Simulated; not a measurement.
# TaHCl+ (triplet): one geometry, many settings

What do other methods and options give for TaHCl+ (triplet) at this geometry, and how long do they take?

Computed with an electronic-structure code, Gaussian basis. Level: the settings change from run to run.

36 further runs of the same task are left out: 12 for a known fault of the program, 8 that didn't finish, 16 set aside as unsound or not needed. Runs told in other sessions of the task aren't counted.

## 1. The system

The geometry is a PBE0/def2-TZVP stationary point (not a proven minimum) of the parent state, kept for this charge and spin. No spin-orbit coupling is included. Elements past krypton take def2 core potentials.

3 atoms, charge 1, spin multiplicity 3.

Atoms are counted from 1 here; the program's logs count them from 0.

Bond lengths: Ta1–Cl2 2.311 Å, Ta1–H3 1.863 Å. Angles: Cl2–Ta1–H3 180.0°.

## 2. MP2 on UHF/def2-SVP

Input file in.yaml:

```yaml
crystal:
  periodic: [false, false, false]
  atoms:
    - {symbol: Ta, position_ang: [0.000000, 0.000000, 0.149600]}
    - {symbol: Cl, position_ang: [0.000000, 0.000000, -2.161700]}
    - {symbol: H, position_ang: [0.000000, 0.000000, 2.012100]}
basis:
  gaussian: {orbitals: def2-SVP, point_charges: [{charge: -0.50, position_ang: [4.513, 0.484, -0.509]}]}
total_charge: 1
magnetization: {spin_polarized: true, initial_magnetization: 2}
correlation: {method: mp2, electrons: valence}
scf: {lower_state_search: off}
output: {forces: true}
```

Run with:

```
$ dft run in.yaml --threads 1 --pin off --events-out ev --progress --plain --max-ram 2393MiB
```

The program printed:

```text
Functional definition: HF
  name "HF"
  cite "Fock, Z. Phys. 61, 126 (1930) doi:10.1007/BF01340294"
  parent pbe
  exchange = exact_x
  correlation = 0
these checks for a lower state are left out or cut short: starts, cluster_reference, orbital_swaps, neighbouring_geometries, increment
528 factors; integrals over basis functions are off by at most 1.2e-3 eV
mean field evaluation 1: about -14037.3301 eV, gradient 2.4e1 eV
mean field evaluation 2: about -14037.4258 eV, gradient 2.4e1 eV
mean field evaluation 4: about -14041.3536 eV, gradient 2.1e0 eV
mean field evaluation 8: about -14041.5805 eV, gradient 8.3e-1 eV
mean field evaluation 16: about -14042.7571 eV, gradient 4.2e-1 eV
mean field evaluation 32: about -14043.2077 eV, gradient 4.2e-4 eV
mean field -14043.20765704 eV, -516.0783625683 hartree, gradient 2.4e-6 eV, S^2 2.015987; 0 other end points of the search recorded, 0 dependent functions left out
5 core orbitals not correlated: weight in the atoms' cores, before any rotation towards them, 1.000 or more for the frozen orbitals, at most 0.000 for the correlated occupied ones
reference -14043.20765704 eV, -516.0783625683 hartree; 11, 9 occupied and 39, 41 virtual orbitals, 528 factors
second order -8.49832557 eV of doubles, -0.00000000 eV of singles
the calculation of the forces begins
Total energy: -14051.70598261 eV, -516.3906702725 hartree
Atom 0 at     0.000000     0.000000     0.149600 Å, force     0.564913     0.060584    -0.626410 eV/Å
Atom 1 at     0.000000     0.000000    -2.161700 Å, force    -0.072656    -0.007792     1.456827 eV/Å
Atom 2 at     0.000000     0.000000     2.012100 Å, force    -0.103863    -0.011139    -0.881442 eV/Å
Dipole moment:     0.112411     0.012056     0.054877 e Å
Checks for a lower state left out: starts, cluster_reference, orbital_swaps, neighbouring_geometries, increment
```

Run time: 1.2 s. Hardware: 1 thread of Intel Xeon 6975P-C, shared host.

From the report: ⟨S²⟩ of the determinant 2.016 (pure triplet: 2.00).

## 3. CCSD/def2-SVP

Input file in.yaml:

```yaml
crystal:
  periodic: [false, false, false]
  atoms:
    - {symbol: Ta, position_ang: [0.000000, 0.000000, 0.149600]}
    - {symbol: Cl, position_ang: [0.000000, 0.000000, -2.161700]}
    - {symbol: H, position_ang: [0.000000, 0.000000, 2.012100]}
basis:
  gaussian: {orbitals: def2-SVP}
total_charge: 1
magnetization: {spin_polarized: true, initial_magnetization: 2}
hamiltonian: {xc: {name: PBE0}}
correlation: {method: ccsd, electrons: outside_noble_gas}
```

Launched as before.

The program printed:

```text
Functional definition: PBE0
  name "PBE0"
  cite "Adamo & Barone, J. Chem. Phys. 110, 6158 (1999) doi:10.1063/1.478522"
  cite "Perdew, Burke & Ernzerhof, Phys. Rev. Lett. 77, 3865 (1996) doi:10.1103/PhysRevLett.77.3865"
  parent pbe
  parameter a = 0.25
  parameter kappa = 0.804
  parameter beta = 0.06672455060314922
  exchange = (1 - a)*pbe_x(kappa = kappa, mu = beta*pi^2/3) + a*exact_x
  correlation = pbe_c(beta = beta)
528 factors; integrals over basis functions are off by at most 1.2e-3 eV
mean field evaluation 1: about -14065.5173 eV, gradient 2.6e1 eV
mean field evaluation 2: about -14065.5887 eV, gradient 2.6e1 eV
mean field evaluation 4: about -14069.5157 eV, gradient 6.8e0 eV
mean field evaluation 8: about -14069.8802 eV, gradient 1.1e0 eV
mean field evaluation 16: about -14070.3158 eV, gradient 6.1e-2 eV
mean field evaluation 32: about -14069.9547 eV, gradient 1.8e0 eV
mean field evaluation 64: about -14071.2878 eV, gradient 1.1e-1 eV
mean field evaluation 96: about -13990.9785 eV, gradient 6.3e1 eV
mean field evaluation 128: about -14013.0840 eV, gradient 4.8e1 eV
mean field -14071.28800491 eV, -517.1102963190 hartree, gradient 8.9e-7 eV, S^2 2.015895; 9 other end points of the search recorded, 0 dependent functions left out
9 core orbitals not correlated: weight in the atoms' cores, before any rotation towards them, 0.997 or more for the frozen orbitals, at most 0.002 for the correlated occupied ones
reference -14040.98410788 eV, -515.9966486439 hartree; 7, 5 occupied and 39, 41 virtual orbitals, 528 factors
second order -5.99840647 eV of doubles, -0.40806973 eV of singles
cycle   1  -6.07461666 eV  change    2.9e-1 eV  update   1.5e-1
cycle   2  -6.37698983 eV  change   -3.0e-1 eV  update   7.7e-2
cycle   3  -6.43936283 eV  change   -6.2e-2 eV  update   1.3e-2
cycle   4  -6.44434787 eV  change   -5.0e-3 eV  update   5.1e-3
cycle   5  -6.44365442 eV  change    6.9e-4 eV  update   2.9e-3
cycle   6  -6.44334529 eV  change    3.1e-4 eV  update   1.1e-3
cycle   7  -6.44371077 eV  change   -3.7e-4 eV  update   4.7e-4
cycle   8  -6.44399256 eV  change   -2.8e-4 eV  update   2.1e-4
cycle   9  -6.44396501 eV  change    2.8e-5 eV  update   1.0e-4
cycle  10  -6.44395265 eV  change    1.2e-5 eV  update   4.5e-5
cycle  11  -6.44396544 eV  change   -1.3e-5 eV  update   2.5e-5
cycle  12  -6.44394858 eV  change    1.7e-5 eV  update   1.4e-5
cycle  13  -6.44396113 eV  change   -1.3e-5 eV  update   7.9e-6
Total energy: -14047.42806901 eV, -516.2334598474 hartree
```

Run time: 9 s. Hardware: 1 thread of Intel Xeon 6975P-C, shared host.

From the report: ⟨S²⟩ of the determinant 2.016 (pure triplet: 2.00); correlation -6.4440 eV; T1 0.017; largest double amplitude 0.06. The orbitals are Kohn-Sham ones, so correlation energy and T1 don't compare with those on Hartree-Fock orbitals.

## 4. CCSD(T)/def2-mTZVP

Input file in.yaml:

```yaml
crystal:
  periodic: [false, false, false]
  atoms:
    - {symbol: Ta, position_ang: [0.000000, 0.000000, 0.149600]}
    - {symbol: Cl, position_ang: [0.000000, 0.000000, -2.161700]}
    - {symbol: H, position_ang: [0.000000, 0.000000, 2.012100]}
basis:
  gaussian: {orbitals: def2-mTZVP}
total_charge: 1
magnetization: {spin_polarized: false, initial_magnetization: 2}
hamiltonian: {xc: {name: PBE0}}
correlation: {method: ccsd_t, electrons: outside_noble_gas, diis_vectors: 2}
scf: {lower_state_search: off}
```

The command is unchanged.

The program printed:

```text
Functional definition: PBE0
  name "PBE0"
  cite "Adamo & Barone, J. Chem. Phys. 110, 6158 (1999) doi:10.1063/1.478522"
  cite "Perdew, Burke & Ernzerhof, Phys. Rev. Lett. 77, 3865 (1996) doi:10.1103/PhysRevLett.77.3865"
  parent pbe
  parameter a = 0.25
  parameter kappa = 0.804
  parameter beta = 0.06672455060314922
  exchange = (1 - a)*pbe_x(kappa = kappa, mu = beta*pi^2/3) + a*exact_x
  correlation = pbe_c(beta = beta)
these checks for a lower state are left out or cut short: stability, starts, cluster_reference, orbital_swaps, neighbouring_geometries, increment
657 factors; integrals over basis functions are off by at most 3.4e-4 eV
mean field evaluation 1: about -14069.0213 eV, gradient 3.9e1 eV
mean field evaluation 2: about -14069.1066 eV, gradient 3.9e1 eV
mean field evaluation 4: about -14074.8042 eV, gradient 1.5e1 eV
mean field evaluation 8: about -14075.3383 eV, gradient 1.1e0 eV
mean field evaluation 16: about -14075.3502 eV, gradient 5.2e-2 eV
mean field -14075.35021440 eV, -517.2595797643 hartree, gradient 5.3e-6 eV, S^2 2.000000; 0 other end points of the search recorded, 0 dependent functions left out
9 core orbitals not correlated: weight in the atoms' cores, before any rotation towards them, 0.997 or more for the frozen orbitals, at most 0.002 for the correlated occupied ones
reference -14044.88636322 eV, -516.1400538826 hartree; 7, 5 occupied and 45, 47 virtual orbitals, 657 factors
second order -5.67414808 eV of doubles, -0.42238635 eV of singles
cycle   1  -5.78748698 eV  change    2.7e-1 eV  update   1.4e-1
cycle   2  -6.06115209 eV  change   -2.7e-1 eV  update   7.4e-2
cycle   3  -6.14266962 eV  change   -8.2e-2 eV  update   1.6e-2
cycle   4  -6.15266829 eV  change   -1.0e-2 eV  update   6.7e-3
cycle   5  -6.15260706 eV  change    6.1e-5 eV  update   3.6e-3
cycle   6  -6.15369735 eV  change   -1.1e-3 eV  update   1.8e-3
cycle   7  -6.15248519 eV  change    1.2e-3 eV  update   9.6e-4
cycle   8  -6.15270400 eV  change   -2.2e-4 eV  update   5.7e-4
cycle   9  -6.15217136 eV  change    5.3e-4 eV  update   3.7e-4
cycle  10  -6.15227579 eV  change   -1.0e-4 eV  update   2.1e-4
cycle  11  -6.15206262 eV  change    2.1e-4 eV  update   1.4e-4
cycle  12  -6.15212850 eV  change   -6.6e-5 eV  update   8.3e-5
cycle  13  -6.15207495 eV  change    5.4e-5 eV  update   5.0e-5
cycle  14  -6.15208669 eV  change   -1.2e-5 eV  update   3.6e-5
cycle  15  -6.15206142 eV  change    2.5e-5 eV  update   2.3e-5
cycle  16  -6.15206962 eV  change   -8.2e-6 eV  update   1.7e-5
cycle  17  -6.15205577 eV  change    1.4e-5 eV  update   1.2e-5
perturbative correction -0.27845088 eV, -0.0102328813 hartree
Total energy: -14051.31686987 eV, -516.3763706432 hartree
Checks for a lower state left out: stability, starts, cluster_reference, orbital_swaps, neighbouring_geometries, increment
```

Wall time 3.2 s (1 thread of Intel Xeon 6975P-C, shared host).

From the report: correlation -6.4305 eV; T1 0.025; largest double amplitude 0.05. The orbitals are Kohn-Sham ones, so correlation energy and T1 don't compare with those on Hartree-Fock orbitals.

## 5. BCCD(T) on ROHF/def2-SVP

Input file in.yaml:

```yaml
crystal:
  periodic: [false, false, false]
  atoms:
    - {symbol: Ta, position_ang: [0.000000, 0.000000, 0.149600]}
    - {symbol: Cl, position_ang: [0.000000, 0.000000, -2.161700]}
    - {symbol: H, position_ang: [0.000000, 0.000000, 2.012100]}
basis:
  gaussian: {orbitals: def2-SVP, fitting: {mean_field: def2-universal-jkfit}}
total_charge: 1
magnetization: {spin_polarized: false, initial_magnetization: 2}
correlation: {method: bccd_t, electrons: outside_noble_gas}
```

The command is unchanged.

The program printed:

```text
Functional definition: HF
  name "HF"
  cite "Fock, Z. Phys. 61, 126 (1930) doi:10.1007/BF01340294"
  parent pbe
  exchange = exact_x
  correlation = 0
373 factors; integrals over basis functions are off by at most 3.3e-1 eV
mean field evaluation 1: about -14035.6622 eV, gradient 3.1e1 eV
mean field evaluation 2: about -14034.2210 eV, gradient 3.7e1 eV
mean field evaluation 4: about -14039.7968 eV, gradient 1.6e0 eV
mean field evaluation 8: about -14039.7567 eV, gradient 1.7e0 eV
mean field evaluation 16: about -14040.6355 eV, gradient 7.1e-1 eV
mean field evaluation 32: about -14041.0161 eV, gradient 1.7e-1 eV
mean field evaluation 64: about -14040.5626 eV, gradient 9.0e-6 eV
mean field evaluation 96: about -14041.3508 eV, gradient 4.7e0 eV
mean field evaluation 128: about -14037.2214 eV, gradient 8.6e-1 eV
mean field evaluation 160: about -14041.3754 eV, gradient 3.9e0 eV
mean field evaluation 192: about -14040.5625 eV, gradient 1.8e-2 eV
mean field evaluation 224: about -14038.3975 eV, gradient 2.2e0 eV
mean field evaluation 256: about -14038.5030 eV, gradient 1.6e0 eV
mean field evaluation 288: about -14036.6511 eV, gradient 7.0e-1 eV
mean field evaluation 320: about -14041.4237 eV, gradient 4.4e-1 eV
mean field evaluation 352: about -14040.5616 eV, gradient 9.4e-2 eV
mean field evaluation 384: about -14037.2302 eV, gradient 4.9e-2 eV
mean field evaluation 416: about -14037.2290 eV, gradient 1.8e-1 eV
mean field evaluation 448: about -14036.6091 eV, gradient 4.5e-2 eV
mean field evaluation 480: about -14036.6832 eV, gradient 4.3e-4 eV
mean field evaluation 512: about -14036.5925 eV, gradient 2.1e-3 eV
mean field evaluation 544: about -14036.0005 eV, gradient 1.1e-2 eV
mean field evaluation 576: about -14041.4228 eV, gradient 5.6e-1 eV
mean field evaluation 608: about -14040.2583 eV, gradient 1.2e0 eV
mean field evaluation 640: about -14040.5626 eV, gradient 6.2e-4 eV
mean field evaluation 672: about -14037.8077 eV, gradient 2.0e-2 eV
mean field evaluation 704: about -14038.5175 eV, gradient 8.5e-2 eV
mean field evaluation 736: about -14037.6025 eV, gradient 6.0e-1 eV
mean field evaluation 768: about -14039.5882 eV, gradient 2.3e0 eV
mean field evaluation 800: about -14039.1238 eV, gradient 3.2e-2 eV
mean field evaluation 832: about -14037.2294 eV, gradient 6.0e-2 eV
mean field evaluation 864: about -14037.8730 eV, gradient 4.8e0 eV
mean field evaluation 896: about -14041.0212 eV, gradient 3.1e-1 eV
mean field evaluation 928: about -14039.6002 eV, gradient 1.9e-1 eV
mean field evaluation 960: about -14039.1231 eV, gradient 1.4e-1 eV
mean field evaluation 992: about -14037.9337 eV, gradient 5.7e0 eV
mean field evaluation 1024: about -14038.0190 eV, gradient 1.8e-1 eV
mean field -14041.42536613 eV, -516.0128645852 hartree, gradient 1.6e-6 eV, S^2 2.000000; 24 other end points of the search recorded, 0 dependent functions left out
mean field evaluation 1056: about -14041.1100 eV, gradient 1.7e0 eV
mean field evaluation 1088: about -14041.1369 eV, gradient 5.4e-1 eV
mean field evaluation 1120: about -14039.3547 eV, gradient 5.0e0 eV
determinant -14041.42536613 eV, -516.0128645852 hartree, with singles and doubles -14047.48058301 eV, -516.2353897013 hartree
determinant -14041.01630038 eV, -515.9978316963 hartree, with singles and doubles -14047.02331053 eV, -516.2185852476 hartree
determinant -14040.56255614 eV, -515.9811569029 hartree, with singles and doubles -14046.48225021 eV, -516.1987016476 hartree
determinant -14040.46619842 eV, -515.9776158221 hartree, with singles and doubles -14046.41731436 eV, -516.1963152991 hartree
determinant -14039.59987819 eV, -515.9457791410 hartree, with singles and doubles -14045.81008261 eV, -516.1739999438 hartree
determinant -14039.12381933 eV, -515.9282843004 hartree, with singles and doubles -14045.13082424 eV, -516.1490376591 hartree
determinant -14038.51877688 eV, -515.9060494007 hartree, with singles and doubles -14044.71727232 eV, -516.1338399064 hartree
determinant -14038.02294892 eV, -515.8878280589 hartree, with singles and doubles -14043.97972264 eV, -516.1067354555 hartree
determinant -14041.42536613 eV, -516.0128645852 hartree, with singles and doubles -14047.48273349 eV, -516.2354687299 hartree
determinant -14041.01630038 eV, -515.9978316963 hartree, with singles and doubles -14047.03379296 eV, -516.2189704698 hartree
mean field evaluation 1152: about -14041.4254 eV, gradient 2.3e-6 eV
9 core orbitals not correlated: weight in the atoms' cores, before any rotation towards them, 0.997 or more for the frozen orbitals, at most 0.002 for the correlated occupied ones
reference -14041.42536613 eV, -516.0128645852 hartree; 7, 5 occupied and 39, 41 virtual orbitals, 373 factors
second order -5.42253962 eV of doubles, -0.01472831 eV of singles
cycle   1  -6.01334569 eV  change    4.4e-2 eV  update   2.4e-2
cycle   2  -6.02283075 eV  change   -9.5e-3 eV  update   5.0e-3
cycle   3  -6.02329405 eV  change   -4.6e-4 eV  update   2.6e-3
cycle   4  -6.02140498 eV  change    1.9e-3 eV  update   1.1e-3
cycle   5  -6.02235435 eV  change   -9.5e-4 eV  update   7.3e-4
cycle   6  -6.02211942 eV  change    2.3e-4 eV  update   3.9e-4
cycle   7  -6.02206816 eV  change    5.1e-5 eV  update   1.8e-4
cycle   8  -6.02200784 eV  change    6.0e-5 eV  update   7.7e-5
cycle   9  -6.02199459 eV  change    1.3e-5 eV  update   2.4e-5
cycle  10  -6.02199288 eV  change    1.7e-6 eV  update   8.1e-6
perturbative correction -0.27570901 eV, -0.0101321192 hartree
Total energy: -14047.72306802 eV, -516.2443008611 hartree
```

Wall time 15 s (1 thread of Intel Xeon 6975P-C, shared host).

From the report: correlation -6.2977 eV; largest double amplitude 0.05.

## 6. The runs in one table

| level | correlated | functions | energy (eV) | time |
| --- | --- | --- | --- | --- |
| MP2 on UHF/def2-SVP (beside a point charge) | valence | 55 | -14051.7060 | 1.2 s |
| CCSD/def2-SVP (on PBE0 orbitals) | outside noble gas | 55 | -14047.4281 | 9 s |
| CCSD(T)/def2-mTZVP (on PBE0 orbitals) | outside noble gas | 61 | -14051.3169 | 3.2 s |
| BCCD(T) on ROHF/def2-SVP | outside noble gas | 55 | -14047.7231 | 15 s |

## 7. What came out

| quantity | value |
| --- | --- |
| runs | 4 |
| quickest | MP2 on UHF/def2-SVP (beside a point charge), 1.2 s |
| slowest | BCCD(T) on ROHF/def2-SVP, 15 s |

What this shows: Total energies in different bases, with other cores or another treatment of relativity can't be set against each other. BCCD(T) on ROHF/def2-SVP took 12 times as long as MP2 on UHF/def2-SVP (beside a point charge); the jobs differ in more than the method.
